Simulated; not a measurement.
# LiTaF6: ab initio molecular dynamics

Aim: for LiTaF6, run short molecular dynamics at set temperatures.

Method: DFT PBE, scalar-relativistic, plane waves, PAW.

**1. Starting point**

The structure is trigonal, space group R-3 (No. 148). The conventional cell has a = 5.169 Å, b = 5.169 Å, c = 13.578 Å, α = 90.00°, β = 90.00°, γ = 120.00°. Li (site symmetry -3) is surrounded by 6 F at 1.99 Å. Ta (site symmetry -3) is surrounded by 6 F at 1.91 Å. Around F (site symmetry 1) lie 1 Ta at 1.91 Å and 1 Li at 1.99 Å.

As a file:

```
CELL_PARAMETERS angstrom
2.58467 1.49226 4.52600
-2.58467 1.49226 4.52600
0.00000 -2.98452 4.52600
ATOMIC_POSITIONS crystal
Li 0.50000 0.50000 0.50000
Ta 0.00000 0.00000 0.00000
F 0.64967 0.24539 0.86097
F 0.24539 0.86097 0.64967
F 0.86097 0.64967 0.24539
F 0.35033 0.75461 0.13903
F 0.75461 0.13903 0.35033
F 0.13903 0.35033 0.75461
```

The structure comes from the Materials Project (structure only).

**2. Quick check of gap, pressure and forces**

input.yaml

```yaml
crystal:
  lattice:
    - [2.5846681548, 1.4922588549, 4.5260013833]
    - [-2.5846681548, 1.4922588549, 4.5260013833]
    - [0.0, -2.9845177099, 4.5260013833]
  atoms:
    - { symbol: Li, position: [0.5, 0.5, 0.5] }
    - { symbol: Ta, position: [0.0, 0.0, 0.0] }
    - { symbol: F, position: [0.64967097, 0.24539065, 0.86097381] }
    - { symbol: F, position: [0.24539065, 0.86097381, 0.64967097] }
    - { symbol: F, position: [0.86097381, 0.64967097, 0.24539065] }
    - { symbol: F, position: [0.35032903, 0.75460935, 0.13902619] }
    - { symbol: F, position: [0.75460935, 0.13902619, 0.35032903] }
    - { symbol: F, position: [0.13902619, 0.35032903, 0.75460935] }
basis:
  ecutwfc: 420
kpoints:
  mp_grid: { grid: [6, 6, 6] }
hamiltonian:
  xc: pbe
scf:
  occupations: { method: gaussian, width: 0.1 }
output:
  forces: true
  stress: true
  eigenvalues: true
```

On the command line:

```bash
$ dft run input.yaml --threads 4 --pin off --max-ram 5120MiB --backend cpu --events-out ev --progress --plain --runs-dir out
```

Standard output (excerpt; [...] marks lines left out):

```text
[...]
SCF converged after 6 iterations
Free energy (F): -14996.463915 eV
[...]
E sigma→0 (E₀):  -14996.463915 eV
Fermi energy:    3.591624 eV
[...]
--- Forces (eV/Å), atoms counted from 1 ---
  atom   1  Li     0.00000000     0.00000000     0.00000000
  atom   2  Ta     0.00000000     0.00000000     0.00000000
  atom   3  F     -0.08768904    -0.03718776    -0.05386525
  atom   4  F      0.01163897     0.09453482    -0.05386525
  atom   5  F      0.07605007    -0.05734705    -0.05386525
  atom   6  F      0.08768904     0.03718776     0.05386525
  atom   7  F     -0.01163897    -0.09453482     0.05386525
  atom   8  F     -0.07605007     0.05734705     0.05386525
[...]
--- Stress (GPa, compression-positive) ---
        3.605823      -0.000001      -0.000000
        0.000001       3.605823      -0.000000
       -0.000000      -0.000000       3.664214
  P = ⅓ Tr σ = 3.6253 GPa (36.253 kbar)
--- Band table (eV; the first three rows and the last of 40) ---
[...]
```

Wall time 2 s (4 threads of an x86-64 CPU, shared host); peak memory 0.64 GiB.

No relaxation comes first: the listed cell is the starting point.

**3. The perfect supercell on the trajectory's mesh**

input.yaml

```yaml
crystal:
  lattice:
    - [5.1693363096, 0.0, 0.0]
    - [0.0, 2.9845177099, -4.5260013833]
    - [0.0, 5.9690354197, 4.5260013833]
  atoms:
    - { symbol: Li, position: [0.0, 0.0, 0.5] }
    - { symbol: Li, position: [0.5, 0.5, 0.0] }
    - { symbol: Ta, position: [0.0, 0.0, 0.0] }
    - { symbol: Ta, position: [0.5, 0.5, 0.5] }
    - { symbol: F, position: [0.20214016, 0.69149538, 0.44753081] }
    - { symbol: F, position: [0.70214016, 0.19149538, 0.94753081] }
    - { symbol: F, position: [0.69220842, 0.7971468, 0.55318223] }
    - { symbol: F, position: [0.19220842, 0.2971468, 0.05318223] }
    - { symbol: F, position: [0.10565142, 0.99928696, 0.75532239] }
    - { symbol: F, position: [0.60565142, 0.49928696, 0.25532239] }
    - { symbol: F, position: [0.79785984, 0.30850462, 0.55246919] }
    - { symbol: F, position: [0.29785984, 0.80850462, 0.05246919] }
    - { symbol: F, position: [0.30779158, 0.2028532, 0.44681777] }
    - { symbol: F, position: [0.80779158, 0.7028532, 0.94681777] }
    - { symbol: F, position: [0.89434858, 0.00071304, 0.24467761] }
    - { symbol: F, position: [0.39434858, 0.50071304, 0.74467761] }
  symmetry: { detect: false }
basis:
  ecutwfc: 420
kpoints:
  mp_grid: { grid: [2, 2, 2], shift: [0.5, 0.5, 0.5] }
hamiltonian:
  xc: pbe
scf:
  occupations: { method: gaussian, width: 0.1 }
output:
  forces: true
  stress: true
  eigenvalues: true
```

On the command line:

```bash
$ dft run input.yaml --threads 4 --pin off --max-ram 5120MiB --backend cpu --events-out ev --progress --plain --runs-dir out
```

Standard output (excerpt; [...] marks lines left out):

```text
Warning: RAYON_NUM_THREADS=4 ignored (pool sized by the plan → 4); use --threads N
[...]
Pseudopotentials: kind: paw
Pseudopotential: Li, paw, valence charge 3, recommended cutoff 420 eV (normal), Li.paw
Pseudopotential: Ta, paw, valence charge 13, recommended cutoff 420 eV (normal), Ta.paw
Pseudopotential: F, paw, valence charge 7, recommended cutoff 420 eV (normal), F.paw
Functional definition: PBE
[...]
Crystal: 16 atoms, lattice volume = 209.481 Å³
Basis set: ecut = 420 eV, 4091 PW (Γ), exchange–correlation on 72×80×108 points (8 copies of the dense FFT grid, shifted against one another)
Bands: 74, of which v1, the nominal top of the filled ones, is band 58 counted from 1 (57 counted from 0)
Symmetry: 1 space group operations
k-points: 4 of 8 (time reversal used)
[...]
SCF iter   1: F=—  HF=-29992.935716 eV  |F-HF|=—  |Δ(HF+E_count)|=         —  Δρ=1.03e-3  dr2=7.12e-4  ethr=1.77e-3  ⟨swp⟩=5.0  Hψ=1189  notcnv=0  defer=11
[...]
SCF iter   8: F=-29992.937334 eV  HF=-29992.937334 eV  |F-HF|=8.53e-9  |Δ(HF+E_count)|=   1.29e-7  Δρ=3.03e-6  dr2=1.14e-8  ethr=8.62e-11  ⟨swp⟩=7.5  Hψ=1252  notcnv=0
[...]
SCF converged after 8 iterations
Free energy (F): -29992.937334 eV
[...]
E sigma→0 (E₀):  -29992.937334 eV
Fermi energy:    3.600255 eV
[...]
--- Forces (eV/Å), atoms counted from 1 ---
  atom   1  Li    -0.00000045    -0.00000076     0.00000015
  atom   2  Li    -0.00000057     0.00000057     0.00000148
  atom   3  Ta    -0.00000062    -0.00000224    -0.00000005
  atom   4  Ta    -0.00000097     0.00000084     0.00000220
  atom   5  F     -0.08767658    -0.03546645    -0.05419991
  atom   6  F     -0.08767623    -0.03546658    -0.05420000
  atom   7  F      0.01332010     0.09356269    -0.05628576
  atom   8  F      0.01332028     0.09356292    -0.05628617
[...]
--- Stress (GPa, compression-positive) ---
        3.595749      -0.000508      -0.001768
       -0.000506       3.591800       0.012317
       -0.001769       0.012318       3.647069
  P = ⅓ Tr σ = 3.6115 GPa (36.115 kbar)
--- Band table (eV) ---
[...]
```

It took 2.4 s on 4 threads of an x86-64 CPU, shared host; peak memory 0.72 GiB.

**4. Molecular dynamics, 200 K**

40 steps of 3 fs with a Nosé–Hoover thermostat, velocities drawn for 200 K, at 1.00 times the reference volume.

input.yaml, as its differences from that of step 3:

```diff
@@ -22,3 +22,2 @@
     - { symbol: F, position: [0.39434858, 0.50071304, 0.74467761] }
-  symmetry: { detect: false }
 basis:
@@ -30,3 +29,5 @@
 scf:
-  occupations: { method: gaussian, width: 0.1 }
+  occupations: { method: fermi_dirac, width: 0.02 }
+  lower_state_search: "off"
+  convergence: { dr2_threshold: 1.0e-07 }
 output:
@@ -34,2 +35,8 @@
   stress: true
-  eigenvalues: true
+md:
+  timestep: 3.0
+  n_steps: 40
+  ensemble: nvt_nose_hoover
+  temperature: 200.0
+  initial_velocities: maxwell_boltzmann
+  seed: 5002
```

On the command line:

```bash
$ dft run input.yaml --threads 4 --pin off --max-ram 5120MiB --backend cpu --events-out ev --progress --plain --runs-dir out
```

Standard output (excerpt; [...] marks lines left out):

```text
Warning: md: disabling space-group detection — thermal motion breaks the input geometry's symmetry, so no spatial operation reduces the k-mesh or symmetrises the density; time reversal is kept, so that k and −k are solved as one point where they differ and the mesh holds both, and exact [...]
Warning: output.stress: scf.convergence.dr2_threshold = 1e-7 eV (the SCF's general default) is looser than the 1.6e-9 eV advised for a printed stress (1e-10 eV for each atom of the cell: 16). What an SCF threshold leaves in a stress goes as its square root, and in the free energy as the [...]
Warning: RAYON_NUM_THREADS=4 ignored (pool sized by the plan → 4); use --threads N
[...]
[... 5 set-up lines as earlier in the session ...]
[...]
Crystal: 16 atoms, lattice volume = 209.481 Å³
Basis set: ecut = 420 eV, 4091 PW (Γ), exchange–correlation on 72×80×108 points (8 copies of the dense FFT grid, shifted against one another)
Bands: 74, of which v1, the nominal top of the filled ones, is band 58 counted from 1 (57 counted from 0)
[... 1 set-up line as earlier in the session ...]
k-points: 4 of 8 (time reversal used)
[...]
SCF iter   1: F=—  HF=-29992.935682 eV  |F-HF|=—  |Δ(HF+E_count)|=         —  Δρ=1.03e-3  dr2=7.10e-4  ethr=1.77e-3  ⟨swp⟩=6.0  Hψ=1206  notcnv=0  defer=5
[...]
md step     0: t =     0.00 fs  T =   200.0 K  F+E_penalty+E_count = -29992.93733376 eV  E_kin = 0.387780 eV  conserved = -29992.54955376 eV  P_inst = 3.8224 GPa  (8 SCF iters)
[...]
md step     1: t =     3.00 fs  T =   185.9 K  F+E_penalty+E_count = -29992.90927367 eV  E_kin = 0.360411 eV  conserved = -29992.54886850 eV  P_inst = 4.7984 GPa  (7 SCF iters)
[...]
SCF iter   5: F=—  HF=-29992.853260 eV  |F-HF|=—  |Δ(HF+E_count)|=   2.43e-4  Δρ=2.93e-5  dr2=1.33e-6  ethr=2.11e-8  ⟨swp⟩=2.2  Hψ=476  notcnv=0
```

**5. The output, continued: dynamics (nvt_nose_hoover) at 200 K, volume x 1.0**

Output, continued (excerpt; [...] marks lines left out):

```text
SCF iter   6: F=—  HF=-29992.853261 eV  |F-HF|=—  |Δ(HF+E_count)|=   8.72e-7  Δρ=2.78e-5  dr2=1.01e-6  ethr=1.14e-9  ⟨swp⟩=2.0  Hψ=520  notcnv=0
[...]
md step     2: t =     6.00 fs  T =   157.8 K  F+E_penalty+E_count = -29992.85326043 eV  E_kin = 0.305978 eV  conserved = -29992.54733936 eV  P_inst = 5.5935 GPa  (7 SCF iters)
[...]
md step    11: t =    33.00 fs  T =    65.1 K  F+E_penalty+E_count = -29992.66583348 eV  E_kin = 0.126205 eV  conserved = -29992.54596082 eV  P_inst = 1.4027 GPa  (4 SCF iters)
[...]
md step    20: t =    60.00 fs  T =   105.6 K  F+E_penalty+E_count = -29992.72292463 eV  E_kin = 0.204779 eV  conserved = -29992.54670825 eV  P_inst = 5.4276 GPa  (7 SCF iters)
[...]
md step    29: t =    87.00 fs  T =   145.3 K  F+E_penalty+E_count = -29992.76147403 eV  E_kin = 0.281626 eV  conserved = -29992.54699199 eV  P_inst = 0.9161 GPa  (4 SCF iters)
[...]
Free energy (F): -29992.723771 eV
[...]
E sigma→0 (E₀):  -29992.723771 eV
Fermi energy:    3.584432 eV
[...]
--- Forces (eV/Å), atoms counted from 1 ---
  atom   1  Li     0.04200646     0.10216295     0.24389356
  atom   2  Li     0.08130356     0.19009927    -0.09027934
  atom   3  Ta     0.02360103    -0.28121854    -0.68893772
  atom   4  Ta    -0.57549028     0.16371563    -0.33533970
  atom   5  F      0.21236835    -0.03915638    -0.00652496
  atom   6  F      0.27522338     0.11273738     0.67985364
  atom   7  F      0.22937518    -0.00019633    -0.07643511
  atom   8  F      0.05496287    -0.00257664     0.26690441
[...]
--- Stress (GPa, compression-positive) ---
        1.185071       0.857055      -0.445235
        0.857054       0.777264      -0.616572
       -0.445236      -0.616572       1.522513
  P = ⅓ Tr σ = 1.1616 GPa (11.616 kbar)
--- MD trajectory: 40 steps, t = 0.0 → 120.0 fs ---
  final state: T = 155.9 K   F+E_penalty+E_count = -29992.72377055 eV   E_kin = 0.302348 eV
  conserved energy: peak-to-peak 4.704e-3 eV (2.940e-4 eV/atom) over 120.0 fs
```

Wall time 48 s (4 threads of an x86-64 CPU, shared host); peak memory 0.77 GiB.

**6. The trajectory in numbers**

One row in 2; energies are changes from the first frame, and the pressure holds the kinetic part:

| time (fs) | T (K) | potential (meV/atom) | conserved (meV/atom) | pressure (GPa) |
| --- | --- | --- | --- | --- |
| 0.0 | 200 | 0.0 | 0.00 | 3.8 |
| 6.0 | 158 | 5.3 | 0.14 | 5.6 |
| 12.0 | 107 | 11.6 | 0.27 | 6.1 |
| 18.0 | 103 | 12.0 | 0.15 | 4.9 |
| 24.0 | 102 | 12.2 | 0.10 | 3.0 |
| 30.0 | 76 | 15.5 | 0.19 | 1.6 |
| 36.0 | 62 | 17.4 | 0.23 | 1.5 |
| 42.0 | 78 | 15.6 | 0.18 | 2.6 |
| 48.0 | 102 | 13.0 | 0.13 | 4.2 |
| 54.0 | 109 | 12.5 | 0.15 | 5.4 |
| 60.0 | 106 | 13.4 | 0.18 | 5.4 |
| 66.0 | 102 | 14.3 | 0.17 | 4.2 |
| 72.0 | 98 | 15.3 | 0.19 | 2.4 |
| 78.0 | 101 | 15.5 | 0.24 | 0.9 |
| 84.0 | 127 | 12.9 | 0.20 | 0.6 |
| 90.0 | 160 | 9.6 | 0.12 | 1.5 |
| 96.0 | 161 | 10.3 | 0.14 | 3.2 |
| 102.0 | 138 | 13.9 | 0.27 | 4.5 |
| 108.0 | 143 | 13.9 | 0.26 | 4.5 |
| 114.0 | 169 | 11.2 | 0.12 | 3.1 |
| 120.0 | 156 | 13.3 | 0.14 | 1.3 |

Positions and forces at chosen times:

```xyz
16
Lattice="5.169 0.000 0.000 0.000 2.985 -4.526 0.000 5.969 4.526" Properties=species:S:1:pos:R:3:forces:R:3 pbc="T T T" time_fs=81.0 T_K=111
Li    0.005    2.992    2.334   -0.017   -0.065   -0.229
Li    2.656    1.618   -2.338   -0.207   -0.265    0.228
Ta   -0.017    0.008   -0.027   -0.545    0.539   -0.318
Ta    2.603    4.467    0.029   -0.183    0.048    0.054
F     1.122    4.795   -1.177    0.365   -0.293    0.405
F     3.442    6.159    3.569    1.124    0.075    0.069
F     3.616    5.681   -1.044    0.025    0.162   -0.079
F     0.878    1.303   -1.139   -0.398   -0.341    0.210
F     0.524    7.555   -1.251   -0.167    0.553    0.691
F     3.217    2.957   -1.022   -0.265    0.395   -0.042
F     4.169    4.199    1.099   -0.282    0.172    0.000
F     1.624    2.747   -3.574   -0.554   -0.046    0.125
F     1.567    3.252    1.061    0.041   -0.085    0.024
F     4.196    7.698    1.100    0.581    0.217   -0.194
F     4.625    1.461    1.164    0.206   -0.793   -0.496
F     1.994    5.888    1.194    0.277   -0.273   -0.448
16
Lattice="5.169 0.000 0.000 0.000 2.985 -4.526 0.000 5.969 4.526" Properties=species:S:1:pos:R:3:forces:R:3 pbc="T T T" time_fs=120.0 T_K=156
Li    0.059    2.940    2.243    0.042    0.102    0.244
Li    2.453    1.384   -2.223    0.081    0.190   -0.090
Ta   -0.051    0.020   -0.011    0.024   -0.281   -0.689
Ta    2.640    4.464    0.039   -0.575    0.164   -0.335
F     1.059    4.711   -1.052    0.212   -0.039   -0.007
F     3.576    6.117    3.326    0.275    0.113    0.680
F     3.550    5.732   -1.047    0.229    0.000   -0.076
F     0.805    1.316   -1.173    0.055   -0.003    0.267
F     0.626    7.614   -1.178   -0.067   -0.173   -0.035
F     3.180    3.037   -1.163   -0.128    0.298    0.439
F     4.143    4.213    1.203   -0.285    0.054   -0.331
F     1.597    2.792   -3.597    0.122    0.099    0.268
F     1.596    3.214    1.047    0.120   -0.099    0.180
F     4.334    7.610    1.059   -0.319    0.224   -0.025
F     4.603    1.409    1.218   -0.152   -0.137   -0.311
F     1.936    5.945    1.085    0.366   -0.510   -0.177
```

Pair distribution functions g(r) over the second half, up to half the cell's height:

| r (Å) | F-Li | F-Ta |
| --- | --- | --- |
| 1.75 | 0.0 | 0.0 |
| 1.85 | 1.0 | 5.5 |
| 1.95 | 10.2 | 17.0 |
| 2.05 | 6.6 | 0.0 |
| 2.15 | 2.7 | 0.0 |
| 2.25 | 0.2 | 0.0 |
| 2.35 | 0.0 | 0.0 |
| 2.45 | 0.0 | 0.0 |

**7. The last frame on a finer mesh**

input.yaml

```yaml
crystal:
  lattice:
    - [5.1693363096, 0.0, 0.0]
    - [0.0, 2.9845177099, -4.5260013833]
    - [0.0, 5.9690354197, 4.5260013833]
  atoms:
    - { symbol: Li, position: [0.0114640446, 0.9980022836, 0.4935548773] }
    - { symbol: Li, position: [0.4745311258, 0.4819489839, 0.9908551741] }
    - { symbol: Ta, position: [0.9901301298, 0.0038961342, 0.0014764187] }
    - { symbol: Ta, position: [0.5106574179, 0.4928154131, 0.5013691123] }
    - { symbol: F, position: [0.2047919296, 0.6811403443, 0.4486830374] }
    - { symbol: F, position: [0.6917497026, 0.1932954845, 0.9281745312] }
    - { symbol: F, position: [0.6867766197, 0.7944238785, 0.5630242153] }
    - { symbol: F, position: [0.1556712653, 0.3197566096, 0.060604503] }
    - { symbol: F, position: [0.1210697034, 0.0238932066, 0.7636269887] }
    - { symbol: F, position: [0.615137101, 0.5104704186, 0.2535720203] }
    - { symbol: F, position: [0.8014264377, 0.2932537156, 0.5591149813] }
    - { symbol: F, position: [0.3089507665, 0.8416705382, 0.0468443496] }
    - { symbol: F, position: [0.3087729524, 0.2047900906, 0.4360830951] }
    - { symbol: F, position: [0.8384463003, 0.6938993832, 0.9279432599] }
    - { symbol: F, position: [0.8903731246, 0.9778593972, 0.2470776542] }
    - { symbol: F, position: [0.3744490769, 0.5041910625, 0.7438443773] }
basis:
  ecutwfc: 420
kpoints:
  mp_grid: { grid: [6, 4, 4] }
hamiltonian:
  xc: pbe
scf:
  occupations: { method: fermi_dirac, width: 0.02 }
output:
  forces: true
  stress: true
  eigenvalues: true
  populations: true
```

On the command line:

```bash
$ dft run input.yaml --threads 4 --pin off --max-ram 5120MiB --backend cpu --events-out ev --progress --plain --runs-dir out
```

Standard output (excerpt; [...] marks lines left out):

```text
Warning: RAYON_NUM_THREADS=4 ignored (pool sized by the plan → 4); use --threads N
[...]
[... 5 set-up lines as earlier in the session ...]
[...]
Crystal: 16 atoms, lattice volume = 209.481 Å³
Basis set: ecut = 420 eV, 4091 PW (Γ), exchange–correlation on 72×80×108 points (8 copies of the dense FFT grid, shifted against one another)
Bands: 74, of which v1, the nominal top of the filled ones, is band 58 counted from 1 (57 counted from 0)
[... 1 set-up line as earlier in the session ...]
Space group: P1 (ITA 1), of the structure as read, at distance tolerance 5.9e-5 Å
k-points: 52 of 96 (time reversal used)
[...]
  atom   4  Ta    -0.57329826     0.16333038    -0.33518431
  atom   5  F      0.21135933    -0.04034303    -0.00547257
  atom   6  F      0.27456347     0.11186362     0.67946977
  atom   7  F      0.22706145     0.00094570    -0.07465605
  atom   8  F      0.05565421    -0.00121732     0.26981059
[...]
--- Stress (GPa, compression-positive) ---
        1.193481       0.859780      -0.442940
        0.859781       0.789511      -0.625523
       -0.442940      -0.625523       1.536887
  P = ⅓ Tr σ = 1.1733 GPa (11.733 kbar)
--- Band table (eV; the first three rows and the last of 52) ---
[...]
--- Löwdin populations: 16 sites ---
  site symbol       q [e]
     0     Li      2.2502
     1     Li      2.2467
     2     Ta     10.8738
     3     Ta     10.8683
     4      F      7.4572
     5      F      7.4648
     6      F      7.4245
     7      F      7.4638
     8      F      7.4372
     9      F      7.4488
    10      F      7.4354
    11      F      7.4326
    12      F      7.4442
    13      F      7.4168
    14      F      7.4512
    15      F      7.4570
  spilling = 0.003685 (of n_electrons = 116.000000)
```

It took 19 s on 4 threads of an x86-64 CPU, shared host; peak memory 1.1 GiB.

By site:

| atom | Löwdin electrons |
| --- | --- |
| Li1 | 2.25 |
| Li2 | 2.25 |
| Ta3 | 10.87 |
| Ta4 | 10.87 |
| F5 | 7.46 |
| F6 | 7.46 |
| F7 | 7.42 |
| F8 | 7.46 |
| F9 | 7.44 |
| F10 | 7.45 |
| F11 | 7.44 |
| F12 | 7.43 |
| F13 | 7.44 |
| F14 | 7.42 |
| F15 | 7.45 |
| F16 | 7.46 |

The Löwdin counts miss 0.43 of the 116 electrons, which the atomic orbitals do not span, so they are no charges.

Against the trajectory's mesh the free energy moves by +0.5 meV/atom and the forces by up to 0.004 eV/Å.

**8. Results**

```
                                                quantity                        value
               mean temperature, second half (200 K run)           133 K, spread 26 K
                  mean pressure, second half (200 K run)                      2.9 GPa
mean potential energy above the perfect cell (200 K run)                  13 meV/atom
       mean square move, first to last frame (200 K run)  F 0.02, Li 0.02, Ta 0.00 Å²
      largest change of the conserved energy (200 K run)                0.29 meV/atom
```

In words: Over the second half of the 200 K run the temperature averages 133 K, with a standard deviation of 26 K. The conserved energy moves by 0.29 meV/atom, 1.1 % of the kinetic energy at the starting temperature, which is small. Among the stored frames no atom gets farther than 0.3 Å from its first place (drift of the whole removed), against a shortest distance of 1.91 Å, so within this short run the atoms stay near their sites. The time step is on the long side for these atoms. A harmonic crystal at 133 K would hold 16 meV/atom of potential energy; the run holds 13. Spin-orbit coupling is left out, which matters for the bands of Ta.

Hardware for the timed runs behind this: 4 threads of Arm Neoverse V2 (where recorded). Some machines were shared with other jobs. The program was a development build.
